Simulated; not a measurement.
# TaN: one atom moved over a plane, part 2 of 2

The task, for TaN: map the energy of atom 2 (N) over a plane.

DFT r2SCAN, scalar-relativistic, plane waves, PAW.

**9. Point p = -0.300, q = -0.150**

input.yaml

```yaml
crystal:
  lattice:
    - [2.9379988584, 0.0, 0.0]
    - [-1.4689994292, 2.5443816477, 0.0]
    - [0.0, 0.0, 2.883]
  atoms:
    - { symbol: Ta, position: [0.3333333333, 0.6666666667, 0.5] }
    - { symbol: "N", position: [-0.1138892619, -0.0833727262, -0.0520291363] }
basis:
  ecutwfc: 500
kpoints:
  mp_grid: { grid: [18, 18, 16] }
hamiltonian:
  xc: r2scan
scf:
  occupations: { method: gaussian, width: 0.15 }
output:
  forces: true
  stress: true
  eigenvalues: true
  write_density: true
  write_potential: true
  elf: true
  volumetric_format: npy
```

Command:

```bash
$ dft run input.yaml --threads 1 --pin off --max-ram 2560MiB --backend cpu --events-out ev --progress --plain --runs-dir out
```

The log of the run (excerpt; [...] marks lines left out):

```text
[...]
SCF converged after 8 iterations
Free energy (F): -10330.952375 eV
[...]
E sigma→0 (E₀):  -10330.952038 eV
Entropy (-TS):   -0.000673 eV (-0.336 meV/atom)
Fermi energy:    20.408381 eV
[...]
--- Forces (eV/Å), atoms counted from 1 ---
  atom   1  Ta    -3.74245110    -2.91324876    -2.94603648
  atom   2  N      3.74246667     2.91325519     2.94605875
[...]
--- Stress (GPa, compression-positive) ---
       19.795976       8.680569      16.767088
        8.680567       8.660616      11.178920
       16.767084      11.178925      29.140557
  P = ⅓ Tr σ = 19.1990 GPa (191.990 kbar)
--- Band table (eV; the first three rows and the last of 2596) ---
  k-point 0: bands = ["-50.0952", "-15.8684", "-15.5709", "-15.5360", "1.4288", "14.3060", "15.0598", "15.9264", "18.1334", "20.9310", "23.7434", "24.7001", "25.0117"]
[...]
```

It took 2.2 min on 1 thread of Oxide Virtual Turin-like (Zen 5), shared host; peak memory 1.4 GiB.

Density in a lattice plane of the grid's cell (edges 2.94 and 2.88 Å, at 0.667 of the third edge), which holds Ta.

Ten even steps from '0' (0.26 e/Å³) to '9' (4.50 e/Å³):
```
000000000000001122222110
000000000000011122222110
000000001100011112221110
000001122211111111111100
000123445443211111110000
001245677765421100000000
012467999987642100000000
013579999999753200000000
024689987899864200000000
024789987899874200000000
024689987899864200000000
013589999999753100000000
012468999987642100000000
001245678765421000000000
000123445443210000000000
000001122211100000000000
000000001000000000000000
000000000000000111111000
000000000000001111111100
000000000000001122222110
```
Columns run along the first of these edges and rows up along the second, over one cell in 24 and 20 even steps from the bottom left corner. Atoms in the plane (fractional): Ta at (0.33, 0.50).

ELF in the same plane.

Values, 12 rows by 12 columns:
```
0.64 0.38 0.22 0.21 0.22 0.28 0.46 0.70 0.79 0.79 0.78 0.76
0.47 0.22 0.20 0.32 0.37 0.29 0.29 0.50 0.73 0.78 0.77 0.70
0.23 0.18 0.42 0.65 0.70 0.57 0.35 0.28 0.48 0.66 0.66 0.51
0.13 0.36 0.67 0.74 0.73 0.70 0.58 0.31 0.21 0.39 0.44 0.28
0.21 0.56 0.68 0.46 0.25 0.46 0.66 0.50 0.20 0.23 0.29 0.20
0.28 0.64 0.65 0.27 0.02 0.28 0.66 0.61 0.24 0.18 0.24 0.18
0.24 0.60 0.70 0.46 0.23 0.46 0.69 0.56 0.20 0.18 0.23 0.17
0.13 0.42 0.70 0.75 0.72 0.72 0.64 0.35 0.14 0.21 0.26 0.17
0.13 0.19 0.47 0.68 0.72 0.62 0.38 0.19 0.24 0.40 0.42 0.29
0.28 0.15 0.20 0.35 0.40 0.30 0.22 0.32 0.54 0.65 0.64 0.52
0.53 0.29 0.19 0.20 0.22 0.24 0.37 0.60 0.74 0.77 0.75 0.70
0.66 0.44 0.29 0.25 0.25 0.35 0.55 0.73 0.79 0.78 0.78 0.76
```
Columns run along the first of these edges and rows up along the second, over one cell in 12 and 12 even steps from the bottom left corner. Atoms in the plane (fractional): Ta at (0.33, 0.50).

Both are smooth fields of the valence electrons: close to the nuclei they are not physical.

The highest ELF values outside the cores: 0.83 in the shell around N, 0.7 Å from N; 0.82 beside N, off the lines to its neighbours, 0.7 Å from N; 0.81 between the atoms, 1.7 Å from Ta.

**10. Point p = -0.150, q = -0.300**

Edit input.yaml of step 9 so:

```diff
@@ -7,3 +7,3 @@
     - { symbol: Ta, position: [0.3333333333, 0.6666666667, 0.5] }
-    - { symbol: "N", position: [-0.1138892619, -0.0833727262, -0.0520291363] }
+    - { symbol: "N", position: [-0.056944631, -0.0416863631, -0.1040582726] }
 basis:
@@ -20,5 +20 @@
   eigenvalues: true
-  write_density: true
-  write_potential: true
-  elf: true
-  volumetric_format: npy
```

Command:

```bash
$ dft run input.yaml --threads 1 --pin off --max-ram 2560MiB --backend cpu --events-out ev --progress --plain --runs-dir out
```

The log of the run (excerpt; [...] marks lines left out):

```text
[...]
SCF converged after 7 iterations
Free energy (F): -10330.904097 eV
[...]
E sigma→0 (E₀):  -10330.903992 eV
Entropy (-TS):   -0.000208 eV (-0.104 meV/atom)
Fermi energy:    20.531092 eV
[...]
--- Forces (eV/Å), atoms counted from 1 ---
  atom   1  Ta    -2.06456266    -1.74928432    -5.20225908
  atom   2  N      2.06456889     1.74929217     5.20228663
[...]
--- Stress (GPa, compression-positive) ---
       27.858657       7.808085      13.349471
        7.808091      15.144362      10.578159
       13.349469      10.578169      25.209485
  P = ⅓ Tr σ = 22.7375 GPa (227.375 kbar)
--- Band table (eV; the first three rows and the last of 2596) ---
  k-point 0: bands = ["-50.0216", "-15.7847", "-15.5253", "-15.4759", "1.4369", "14.0075", "14.6749", "14.9265", "19.1734", "22.0293", "23.2664", "24.1841", "25.7489"]
[...]
```

It took 1.8 min on 1 thread of Oxide Virtual Turin-like (Zen 5), shared host; peak memory 1.4 GiB.

**11. At p = -0.150, q = 0.000**

Edit input.yaml of step 10 so:

```diff
@@ -7,3 +7,3 @@
     - { symbol: Ta, position: [0.3333333333, 0.6666666667, 0.5] }
-    - { symbol: "N", position: [-0.056944631, -0.0416863631, -0.1040582726] }
+    - { symbol: "N", position: [-0.056944631, -0.0416863631, 0.0] }
 basis:
```

Command:

```bash
$ dft run input.yaml --threads 1 --pin off --max-ram 2560MiB --backend cpu --events-out ev --progress --plain --runs-dir out
```

The log of the run (excerpt; [...] marks lines left out):

```text
Warning: RAYON_NUM_THREADS=1 ignored (pool sized by the plan → 1); use --threads N
[...]
Pseudopotentials: kind: paw
Pseudopotential: Ta, paw, valence charge 13, recommended cutoff 500 eV (meta_gga), Ta.paw
Pseudopotential: N, paw, valence charge 5, recommended cutoff 500 eV (meta_gga), N.paw
Functional definition: r2SCAN
[...]
Crystal: 2 atoms, lattice volume = 21.552 Å³
Basis set: ecut = 500 eV, 551 PW (Γ), exchange–correlation on 96×96×96 points (64 copies of the dense FFT grid, shifted against one another)
Bands: 13, of which v1, the nominal top of the filled ones, is band 9 counted from 1 (8 counted from 0)
Symmetry: 2 space group operations
Space group: Pm (ITA 6), of the structure as read, at distance tolerance 2.8e-5 Å
k-points: 1476 of 5184 (time reversal used)
[...]
SCF iter   1: F=—  HF=-10331.545995 eV  |F-HF|=—  |Δ(HF+E_count)|=         —  Δρ=1.13e-2  dr2=1.01e-2  dr2_τ=1.25e-1  ethr=1.77e-3  ⟨swp⟩=5.7  Hψ=101605  notcnv=0
[...]
SCF iter   8: F=-10331.649383 eV  HF=-10331.649383 eV  |F-HF|=2.28e-9  |Δ(HF+E_count)|=   6.29e-9  Δρ=4.92e-6  dr2=4.88e-9  dr2_τ=4.78e-10  ethr=1.17e-10  ⟨swp⟩=2.3  Hψ=67637  notcnv=0
[...]
SCF converged after 8 iterations
Free energy (F): -10331.649383 eV
[...]
E sigma→0 (E₀):  -10331.649144 eV
Entropy (-TS):   -0.000477 eV (-0.239 meV/atom)
Fermi energy:    20.154552 eV
[...]
--- Forces (eV/Å), atoms counted from 1 ---
  atom   1  Ta    -1.55234495    -1.40469379     0.00000000
  atom   2  N      1.55234110     1.40469470     0.00000000
[...]
--- Stress (GPa, compression-positive) ---
        3.086649       2.266135       0.000000
        2.266139       0.714492       0.000000
        0.000000       0.000000       5.438950
  P = ⅓ Tr σ = 3.0800 GPa (30.800 kbar)
--- Band table (eV; the first three rows and the last of 1476) ---
  k-point 0: bands = ["-50.1878", "-15.8690", "-15.6073", "-15.6034", "1.4232", "15.1158", "15.3009", "16.2750", "16.9765", "22.0145", "23.7880", "24.3492", "24.6221"]
[...]
```

Wall time 64 s (1 thread of Oxide Virtual Turin-like (Zen 5), shared host); peak memory 0.98 GiB.

**12. p = 0.000, q = -0.150**

Edit input.yaml of step 11 so:

```diff
@@ -7,3 +7,3 @@
     - { symbol: Ta, position: [0.3333333333, 0.6666666667, 0.5] }
-    - { symbol: "N", position: [-0.056944631, -0.0416863631, 0.0] }
+    - { symbol: "N", position: [0.0, 0.0, -0.0520291363] }
 basis:
```

Command:

```bash
$ dft run input.yaml --threads 1 --pin off --max-ram 2560MiB --backend cpu --events-out ev --progress --plain --runs-dir out
```

The log of the run (excerpt; [...] marks lines left out):

```text
Warning: RAYON_NUM_THREADS=1 ignored (pool sized by the plan → 1); use --threads N
[...]
Pseudopotentials: kind: paw
Pseudopotential: Ta, paw, valence charge 13, recommended cutoff 500 eV (meta_gga), Ta.paw
Pseudopotential: N, paw, valence charge 5, recommended cutoff 500 eV (meta_gga), N.paw
Functional definition: r2SCAN
[...]
Crystal: 2 atoms, lattice volume = 21.552 Å³
Basis set: ecut = 500 eV, 551 PW (Γ), exchange–correlation on 96×96×96 points (64 copies of the dense FFT grid, shifted against one another)
Bands: 13, of which v1, the nominal top of the filled ones, is band 9 counted from 1 (8 counted from 0)
Symmetry: 6 space group operations
Space group: P3m1 (ITA 156), of the structure as read, at distance tolerance 2.8e-5 Å
k-points: 522 of 5184 (time reversal used)
[...]
SCF iter   1: F=—  HF=-10331.536354 eV  |F-HF|=—  |Δ(HF+E_count)|=         —  Δρ=1.12e-2  dr2=9.58e-3  dr2_τ=1.25e-1  ethr=1.77e-3  ⟨swp⟩=5.6  Hψ=35992  notcnv=0
[...]
SCF iter   8: F=-10331.638035 eV  HF=-10331.638035 eV  |F-HF|=1.75e-10  |Δ(HF+E_count)|=   1.69e-9  Δρ=2.34e-6  dr2=6.29e-10  dr2_τ=6.67e-11  ethr=5.20e-11  ⟨swp⟩=2.1  Hψ=23499  notcnv=0
[...]
SCF converged after 8 iterations
Free energy (F): -10331.638035 eV
[...]
E sigma→0 (E₀):  -10331.637734 eV
Entropy (-TS):   -0.000601 eV (-0.301 meV/atom)
Fermi energy:    20.314646 eV
[...]
--- Forces (eV/Å), atoms counted from 1 ---
  atom   1  Ta    -0.00000000     0.00000000    -2.27425567
  atom   2  N      0.00000000     0.00000000     2.27425378
[...]
--- Stress (GPa, compression-positive) ---
        3.833253       0.000000       0.000000
        0.000000       3.833253      -0.000000
        0.000000      -0.000000       6.033351
  P = ⅓ Tr σ = 4.5666 GPa (45.666 kbar)
--- Band table (eV; the first three rows and the last of 522) ---
  k-point 0: bands = ["-50.1516", "-15.8361", "-15.5771", "-15.5771", "1.4314", "15.1182", "15.2206", "15.2206", "17.8586", "22.6613", "23.6976", "23.6976", "24.9272"]
[...]
```

It took 22 s on 1 thread of Oxide Virtual Turin-like (Zen 5), shared host; peak memory 0.6 GiB.

**13. p = 0.150, q = -0.300**

Edit input.yaml of step 12 so:

```diff
@@ -7,3 +7,3 @@
     - { symbol: Ta, position: [0.3333333333, 0.6666666667, 0.5] }
-    - { symbol: "N", position: [0.0, 0.0, -0.0520291363] }
+    - { symbol: "N", position: [0.056944631, 0.0416863631, -0.1040582726] }
 basis:
```

Command:

```bash
$ dft run input.yaml --threads 1 --pin off --max-ram 2560MiB --backend cpu --events-out ev --progress --plain --runs-dir out
```

The log of the run (excerpt; [...] marks lines left out):

```text
Warning: RAYON_NUM_THREADS=1 ignored (pool sized by the plan → 1); use --threads N
[...]
Pseudopotentials: kind: paw
Pseudopotential: Ta, paw, valence charge 13, recommended cutoff 500 eV (meta_gga), Ta.paw
Pseudopotential: N, paw, valence charge 5, recommended cutoff 500 eV (meta_gga), N.paw
Functional definition: r2SCAN
[...]
Crystal: 2 atoms, lattice volume = 21.552 Å³
Basis set: ecut = 500 eV, 551 PW (Γ), exchange–correlation on 96×96×96 points (64 copies of the dense FFT grid, shifted against one another)
Bands: 13, of which v1, the nominal top of the filled ones, is band 9 counted from 1 (8 counted from 0)
Symmetry: 1 space group operations
Space group: P1 (ITA 1), of the structure as read, at distance tolerance 2.8e-5 Å
k-points: 2596 of 5184 (time reversal used)
[...]
SCF iter   1: F=—  HF=-10330.825092 eV  |F-HF|=—  |Δ(HF+E_count)|=         —  Δρ=1.21e-2  dr2=1.11e-2  dr2_τ=1.43e-1  ethr=1.77e-3  ⟨swp⟩=5.8  Hψ=186783  notcnv=0
[...]
SCF iter   7: F=-10330.926110 eV  HF=-10330.926110 eV  |F-HF|=6.64e-9  |Δ(HF+E_count)|=   2.57e-8  Δρ=8.00e-6  dr2=1.33e-8  dr2_τ=1.77e-9  ethr=5.56e-10  ⟨swp⟩=6.2  Hψ=167123  notcnv=0
[...]
SCF converged after 7 iterations
Free energy (F): -10330.926110 eV
[...]
E sigma→0 (E₀):  -10330.925796 eV
Entropy (-TS):   -0.000629 eV (-0.315 meV/atom)
Fermi energy:    20.577863 eV
[...]
--- Forces (eV/Å), atoms counted from 1 ---
  atom   1  Ta     1.43433915     1.74117364    -5.11589830
  atom   2  N     -1.43433398    -1.74118567     5.11593672
[...]
--- Stress (GPa, compression-positive) ---
       14.742413      -4.845033      -7.799367
       -4.845033      27.530491     -10.529310
       -7.799369     -10.529301      24.324417
  P = ⅓ Tr σ = 22.1991 GPa (221.991 kbar)
--- Band table (eV; the first three rows and the last of 2596) ---
  k-point 0: bands = ["-50.0238", "-15.7739", "-15.5301", "-15.4792", "1.4311", "14.0534", "14.7064", "14.9091", "19.1496", "22.2718", "22.8341", "24.2856", "25.7651"]
[...]
```

It took 1.8 min on 1 thread of Oxide Virtual Turin-like (Zen 5), shared host; peak memory 1.4 GiB.

**14. Results of the scan**

Energy above the undisturbed cell in eV/cell; points alike by symmetry are filled in, and a dash was not computed:

| p \ q | -0.300 | -0.150 | 0.000 | 0.150 | 0.300 |
| --- | --- | --- | --- | --- | --- |
| -0.300 | 1.537 | 0.852 | 0.634 | 0.852 | 1.537 |
| -0.150 | 0.900 | – | 0.155 | – | 0.900 |
| 0.000 | 0.704 | 0.166 | 0.000 | 0.166 | 0.704 |
| 0.150 | 0.878 | – | – | – | 0.878 |
| 0.300 | 1.348 | – | 0.540 | – | 1.348 |

Pressure in GPa:

```
 p \ q  -0.300  -0.150  0.000  0.150  0.300
-0.300    35.7    19.2   13.6   19.2   35.7
-0.150    22.7       –    3.1      –   22.7
 0.000    18.8     4.6   -0.2    4.6   18.8
 0.150    22.2       –      –      –   22.2
 0.300    31.3       –   10.3      –   31.3
```

Gap on the mesh in eV:

```
 p \ q  -0.300  -0.150  0.000  0.150  0.300
-0.300    0.00    0.00   0.00   0.00   0.00
-0.150    0.21       –   0.00      –   0.21
 0.000    0.00    0.00   0.00   0.00   0.00
 0.150    0.00       –      –      –   0.00
 0.300    0.00       –   0.00      –   0.00
```

**15. What came out**

The summary covers parts 1 to 2.

| quantity | value |
| --- | --- |
| highest point | 1.537 eV/cell at (p, q) = (-0.300, -0.300) |
| lowest point away from the origin | 0.155 eV/cell at (-0.150, 0.000) |

In words: The undisturbed cell is the lowest computed point. The gap on the mesh runs from 0.00 to 0.21 eV over the map. These runs have no spin-orbit coupling; with Ta it would split and shift bands.

Counted by bands, a gap of 0.02 eV stays open on the mesh in one run that reads as metallic: the smearing reaches across it.
